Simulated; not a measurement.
**BeSiH (quartet): one geometry, many settings at distance Si1–H3 = 2.094 Å**

What do other methods and options give for BeSiH (quartet) at this geometry, and how long do they take?

Program: an electronic-structure code, Gaussian basis. Level of theory: the settings change from run to run. These are calculated values, not measurements.

17 further runs of the same task are left out: 13 that didn't finish, 4 set aside as unsound or not needed. Runs told in other sessions of the task aren't counted.

## (1) The system

The geometry derives from a PBE0/def2-TZVP stationary point (not a proven minimum). One bond is set to the value named and the two fragments are kept rigid.

3 atoms, charge 0, spin multiplicity 4.

Atoms are counted from 1 here; the program's logs count them from 0.

Bond lengths: Si1–Be2 2.079 Å.

## (2) HF (ROHF)/def2-SVPD

Input file in.yaml:

```yaml
crystal:
  periodic: [false, false, false]
  atoms:
    - {symbol: Si, position_ang: [0.000000, 0.000000, 0.004933]}
    - {symbol: Be, position_ang: [0.000000, 0.000000, 2.084133]}
    - {symbol: H, position_ang: [0.000000, 0.000000, -2.089067]}
basis:
  gaussian: {orbitals: def2-SVPD}
magnetization: {spin_polarized: false, initial_magnetization: 3}
hamiltonian: {xc: hf}
output: {forces: true, orbitals: {seedname: orbitals}}
```

Command:

```bash
dft run in.yaml --threads 1 --pin off --events-out ev --progress --plain --max-ram 2393MiB
```

Output:

```text
Functional definition: HF
  name "HF"
  cite "Fock, Z. Phys. 61, 126 (1930) doi:10.1007/BF01340294"
  parent pbe
  exchange = exact_x
  correlation = 0
463 factors; integrals over basis functions are off by at most 1.1e-3 eV
mean field evaluation 1: about -8267.2727 eV, gradient 6.3e0 eV
mean field evaluation 2: about -8267.3128 eV, gradient 6.4e0 eV
mean field evaluation 4: about -8268.1276 eV, gradient 2.0e0 eV
mean field evaluation 8: about -8268.4320 eV, gradient 1.0e0 eV
mean field evaluation 16: about -8268.4822 eV, gradient 4.6e-3 eV
mean field evaluation 32: about -8268.1614 eV, gradient 1.8e0 eV
mean field -8268.48223738 eV, -303.8611176453 hartree, gradient 7.8e-5 eV, S^2 3.750000; 0 other end points of the search recorded, 0 dependent functions left out
the calculation of the forces begins
reference -8268.48223738 eV, -303.8611176453 hartree; 11, 8 occupied and 33, 36 virtual orbitals, 463 factors
Total energy: -8268.48223738 eV, -303.8611176453 hartree
Atom 0 at     0.000000     0.000000     0.004933 Å, force    -0.000000    -0.000000    -3.884825 eV/Å
Atom 1 at     0.000000     0.000000     2.084133 Å, force     0.000000     0.000000     0.151758 eV/Å
Atom 2 at     0.000000     0.000000    -2.089067 Å, force    -0.000000    -0.000000     3.733067 eV/Å
Dipole moment:    -0.000000     0.000000     0.073015 e Å
```

Wall time 0.42 s (1 thread of Arm Neoverse V1, shared host).

## (3) CASSCF(3,6)/6-31G

Changes to in.yaml since step 2:

```diff
@@ -7,5 +7,5 @@
 basis:
-  gaussian: {orbitals: def2-SVPD}
+  gaussian: {orbitals: 6-31G}
 magnetization: {spin_polarized: false, initial_magnetization: 3}
-hamiltonian: {xc: hf}
-output: {forces: true, orbitals: {seedname: orbitals}}
+hamiltonian: {pseudopotentials: {relativity: none}}
+correlation: {active_space: {window: {electrons: 3, orbitals: 6}, states: [{multiplicity: 4, weights: [1, 0.5, 1, 0.5]}]}}
```

Same command.

Output:

```text
Functional definition: HF
  name "HF"
  cite "Fock, Z. Phys. 61, 126 (1930) doi:10.1007/BF01340294"
  parent pbe
  exchange = exact_x
  correlation = 0
493 factors; integrals over basis functions are off by at most 1.1e-7 eV
mean field evaluation 1: about -8269.4544 eV, gradient 6.2e0 eV
mean field evaluation 2: about -8269.4595 eV, gradient 6.2e0 eV
mean field evaluation 4: about -8270.1675 eV, gradient 2.2e0 eV
mean field evaluation 8: about -8270.5912 eV, gradient 1.9e-1 eV
mean field -8270.59217167 eV, -303.9386563000 hartree, gradient 8.1e-6 eV, S^2 3.750000; 0 other end points of the search recorded, 0 dependent functions left out
reference -8270.59217167 eV, -303.9386563000 hartree; 11, 8 occupied and 13, 16 virtual orbitals, 493 factors
state -8270.44205663 eV, -303.9331396743 hartree
state -8268.53358842 eV, -303.8630047612 hartree
state -8268.53358842 eV, -303.8630047612 hartree
state -8267.71675799 eV, -303.8329867965 hartree
an earlier search ended where averaged states of different weights were degenerate, so these states were given the mean of their weights and the orbitals were optimised with it
Total energy: -8269.03360609 eV, -303.8813800715 hartree
```

It took 0.96 s on 1 thread of Arm Neoverse V1, shared host.

From the report: 20 determinants; active occupations (of the averaged states) 0.86, 0.72, 0.72, 0.64, 0.03, 0.03.

## (4) CCSDT/6-31G

Input file in.yaml:

```yaml
crystal:
  periodic: [false, false, false]
  atoms:
    - {symbol: Si, position_ang: [0.000000, 0.000000, 0.004933]}
    - {symbol: Be, position_ang: [0.000000, 0.000000, 2.084133]}
    - {symbol: H, position_ang: [0.000000, 0.000000, -2.089067]}
basis:
  gaussian: {orbitals: 6-31G}
magnetization: {spin_polarized: true, initial_magnetization: 3}
hamiltonian: {xc: {name: r2SCAN}}
correlation: {method: ccsdt, electrons: valence}
```

Same command.

Output:

```text
Functional definition: r2SCAN
  name "r2SCAN"
  cite "Furness, Kaplan, Ning, Perdew & Sun, J. Phys. Chem. Lett. 11, 8208 (2020) doi:10.1021/acs.jpclett.0c02405"
  cite "Furness, Kaplan, Ning, Perdew & Sun, J. Phys. Chem. Lett. 11, 9248 (2020) doi:10.1021/acs.jpclett.0c03077"
  parent r2scan
  parameter k0 = 0.174
  parameter k1 = 0.065
  parameter a1 = 4.9479
  exchange = r2scan_x(k0 = k0, k1 = k1, a1 = a1)
  correlation = r2scan_c
493 factors; integrals over basis functions are off by at most 1.1e-7 eV
mean field evaluation 1: about -8286.2231 eV, gradient 9.9e0 eV
mean field evaluation 2: about -8286.2214 eV, gradient 9.9e0 eV
mean field evaluation 4: about -8287.7253 eV, gradient 4.3e0 eV
mean field evaluation 8: about -8287.9842 eV, gradient 1.6e-1 eV
mean field evaluation 16: about -8287.9853 eV, gradient 7.0e-5 eV
mean field evaluation 32: about -8283.9038 eV, gradient 4.2e0 eV
mean field -8287.98526129 eV, -304.5778405542 hartree, gradient 7.7e-6 eV, S^2 3.757341; 3 other end points of the search recorded, 0 dependent functions left out
5 core orbitals not correlated, not the lowest: weight in the atoms' cores, before any rotation towards them, 1.000 or more for the frozen orbitals, at most 0.000 for the correlated occupied ones
reference -8270.34689780 eV, -303.9296426517 hartree; 6, 3 occupied and 13, 16 virtual orbitals, 493 factors
second order -1.68825317 eV of doubles, -0.17818263 eV of singles
cycle   1  -2.20548400 eV  change   -3.4e-1 eV  update   8.7e-2
cycle   2  -2.49202020 eV  change   -2.9e-1 eV  update   4.8e-2
cycle   3  -2.61029326 eV  change   -1.2e-1 eV  update   2.7e-2
cycle   4  -2.61896747 eV  change   -8.7e-3 eV  update   1.2e-2
cycle   5  -2.63003746 eV  change   -1.1e-2 eV  update   7.5e-3
cycle   6  -2.63536318 eV  change   -5.3e-3 eV  update   4.1e-3
cycle   7  -2.63471353 eV  change    6.5e-4 eV  update   2.3e-3
cycle   8  -2.63585429 eV  change   -1.1e-3 eV  update   1.4e-3
cycle   9  -2.63637559 eV  change   -5.2e-4 eV  update   7.7e-4
cycle  10  -2.63610942 eV  change    2.7e-4 eV  update   4.0e-4
cycle  11  -2.63631114 eV  change   -2.0e-4 eV  update   2.4e-4
cycle  12  -2.63634381 eV  change   -3.3e-5 eV  update   1.3e-4
cycle  13  -2.63640289 eV  change   -5.9e-5 eV  update   7.2e-5
cycle  14  -2.63644140 eV  change   -3.9e-5 eV  update   4.6e-5
cycle  15  -2.63642615 eV  change    1.5e-5 eV  update   2.7e-5
cycle  16  -2.63642310 eV  change    3.1e-6 eV  update   1.6e-5
cycle  17  -2.63641095 eV  change    1.2e-5 eV  update   9.1e-6
cycle  18  -2.63640897 eV  change    2.0e-6 eV  update   4.7e-6
cycle  19  -2.63640991 eV  change   -9.5e-7 eV  update   2.4e-6
cycle  20  -2.63641021 eV  change   -2.9e-7 eV  update   1.3e-6
cycle  21  -2.63641066 eV  change   -4.5e-7 eV  update   7.8e-7
Total energy: -8272.98330846 eV, -304.0265289564 hartree
```

Wall time 3.6 s (1 thread of Arm Neoverse V1, shared host).

From the report: ⟨S²⟩ of the determinant 3.757 (pure quartet: 3.75); correlation -2.6364 eV; T1 0.031; largest double amplitude 0.15. The orbitals are Kohn-Sham ones, so correlation energy and T1 don't compare with those on Hartree-Fock orbitals.

## (5) CASSCF(7,5)/6-31G

Input file in.yaml:

```yaml
crystal:
  periodic: [false, false, false]
  atoms:
    - {symbol: Si, position_ang: [0.000000, 0.000000, 0.004933]}
    - {symbol: Be, position_ang: [0.000000, 0.000000, 2.084133]}
    - {symbol: H, position_ang: [0.000000, 0.000000, -2.089067]}
basis:
  gaussian: {orbitals: 6-31G, fitting: {mean_field: def2-universal-jkfit}}
magnetization: {spin_polarized: false, initial_magnetization: 3}
correlation: {active_space: {window: {electrons: 7, orbitals: 5}}}
```

The command is unchanged.

Output:

```text
Functional definition: HF
  name "HF"
  cite "Fock, Z. Phys. 61, 126 (1930) doi:10.1007/BF01340294"
  parent pbe
  exchange = exact_x
  correlation = 0
197 factors; integrals over basis functions are off by at most 1.3e-1 eV
mean field evaluation 1: about -8269.4608 eV, gradient 6.2e0 eV
mean field evaluation 2: about -8269.9257 eV, gradient 3.3e0 eV
mean field evaluation 4: about -8270.3834 eV, gradient 1.7e0 eV
mean field evaluation 8: about -8270.5924 eV, gradient 5.5e-3 eV
mean field -8270.59243988 eV, -303.9386661565 hartree, gradient 2.2e-6 eV, S^2 3.750000; 0 other end points of the search recorded, 0 dependent functions left out
reference -8270.59243988 eV, -303.9386661565 hartree; 11, 8 occupied and 13, 16 virtual orbitals, 197 factors
state -8270.59304059 eV, -303.9386882323 hartree
Total energy: -8270.59304059 eV, -303.9386882323 hartree
```

Run time: 0.42 s. Hardware: 1 thread of Arm Neoverse V1, shared host.

From the report: 10 determinants; active occupations 2.00, 2.00, 1.00, 1.00, 1.00.

## (6) BCCD on UHF/6-31G

Input file in.yaml:

```yaml
crystal:
  periodic: [false, false, false]
  atoms:
    - {symbol: Si, position_ang: [0.000000, 0.000000, 0.004933]}
    - {symbol: Be, position_ang: [0.000000, 0.000000, 2.084133]}
    - {symbol: H, position_ang: [0.000000, 0.000000, -2.089067]}
basis:
  gaussian: {orbitals: 6-31G}
magnetization: {spin_polarized: true, initial_magnetization: 3}
correlation: {method: bccd, electrons: all}
accuracy: high
scf: {omitted_lower_state_checks: [cluster_reference]}
output: {forces: true}
```

Launched as before.

Output:

```text
Functional definition: HF
  name "HF"
  cite "Fock, Z. Phys. 61, 126 (1930) doi:10.1007/BF01340294"
  parent pbe
  exchange = exact_x
  correlation = 0
these checks for a lower state are left out or cut short: cluster_reference
502 factors; integrals over basis functions are off by at most 3.3e-9 eV
mean field evaluation 1: about -8269.3885 eV, gradient 6.2e0 eV
mean field evaluation 2: about -8269.3940 eV, gradient 6.2e0 eV
mean field evaluation 4: about -8270.4305 eV, gradient 2.0e0 eV
mean field evaluation 8: about -8270.6907 eV, gradient 9.0e-2 eV
mean field evaluation 16: about -8270.8411 eV, gradient 1.5e0 eV
mean field evaluation 32: about -8270.6919 eV, gradient 7.6e-2 eV
mean field evaluation 64: about -8270.8703 eV, gradient 9.9e-1 eV
mean field -8270.90154755 eV, -303.9500256539 hartree, gradient 2.5e-8 eV, S^2 4.097086; 2 other end points of the search recorded, 0 dependent functions left out
reference -8270.90154755 eV, -303.9500256539 hartree; 11, 8 occupied and 13, 16 virtual orbitals, 502 factors
second order -1.15341102 eV of doubles, -0.00000000 eV of singles
cycle   1  -1.47577672 eV  change   -3.2e-1 eV  update   7.9e-2
cycle   2  -1.75923058 eV  change   -2.8e-1 eV  update   5.9e-2
cycle   3  -1.96401503 eV  change   -2.0e-1 eV  update   4.6e-2
cycle   4  -2.06341672 eV  change   -9.9e-2 eV  update   3.3e-2
cycle   5  -2.11432682 eV  change   -5.1e-2 eV  update   2.0e-2
cycle   6  -2.05916579 eV  change    5.5e-2 eV  update   9.9e-3
cycle   7  -2.10774704 eV  change   -4.9e-2 eV  update   4.5e-3
cycle   8  -2.07739258 eV  change    3.0e-2 eV  update   3.8e-3
cycle   9  -2.08275021 eV  change   -5.4e-3 eV  update   1.3e-3
cycle  10  -2.08113746 eV  change    1.6e-3 eV  update   8.2e-4
cycle  11  -2.08013157 eV  change    1.0e-3 eV  update   5.1e-4
cycle  12  -2.08059579 eV  change   -4.6e-4 eV  update   2.6e-4
cycle  13  -2.08013690 eV  change    4.6e-4 eV  update   1.1e-4
cycle  14  -2.08010775 eV  change    2.9e-5 eV  update   3.7e-5
cycle  15  -2.08010688 eV  change    8.7e-7 eV  update   1.9e-5
cycle  16  -2.08012363 eV  change   -1.7e-5 eV  update   1.2e-5
cycle  17  -2.08013633 eV  change   -1.3e-5 eV  update   7.7e-6
cycle  18  -2.08014006 eV  change   -3.7e-6 eV  update   2.9e-6
cycle  19  -2.08014293 eV  change   -2.9e-6 eV  update   1.2e-6
cycle  20  -2.08014359 eV  change   -6.6e-7 eV  update   7.0e-7
cycle  21  -2.08014383 eV  change   -2.4e-7 eV  update   3.2e-7
cycle  22  -2.08014358 eV  change    2.5e-7 eV  update   1.9e-7
cycle  23  -2.08014346 eV  change    1.2e-7 eV  update   1.1e-7
cycle  24  -2.08014323 eV  change    2.3e-7 eV  update   5.8e-8
cycle  25  -2.08014313 eV  change    9.7e-8 eV  update   1.5e-7
cycle  26  -2.08014302 eV  change    1.1e-7 eV  update   7.3e-8
cycle  27  -2.08014299 eV  change    3.9e-8 eV  update   2.7e-8
cycle  28  -2.08014297 eV  change    1.0e-8 eV  update   1.1e-8
cycle  29  -2.08014297 eV  change   3.2e-10 eV  update   5.8e-9
cycle  30  -2.08014298 eV  change   -1.7e-9 eV  update   3.4e-9
cycle  31  -2.08014298 eV  change   -1.5e-9 eV  update   2.0e-9
cycle  32  -2.08014298 eV  change   1.8e-12 eV  update   1.1e-9
cycle  33  -2.08014298 eV  change  -2.1e-11 eV  update  5.0e-10
the calculation of the forces begins
Total energy: -8272.98169052 eV, -304.0264694983 hartree
Atom 0 at     0.000000     0.000000     0.004933 Å, force     0.000000     0.000000    -2.976805 eV/Å
Atom 1 at     0.000000     0.000000     2.084133 Å, force    -0.000000    -0.000000     0.549784 eV/Å
Atom 2 at     0.000000     0.000000    -2.089067 Å, force    -0.000000    -0.000000     2.427021 eV/Å
Dipole moment:     0.000000    -0.000000     0.106747 e Å
Checks for a lower state left out: cluster_reference
```

It took 4.4 s on 1 thread of Arm Neoverse V1, shared host.

From the report: ⟨S²⟩ of the determinant 4.097 (pure quartet: 3.75); correlation -2.0801 eV; largest double amplitude 0.14.

(Part 1 of 2 ends here.)
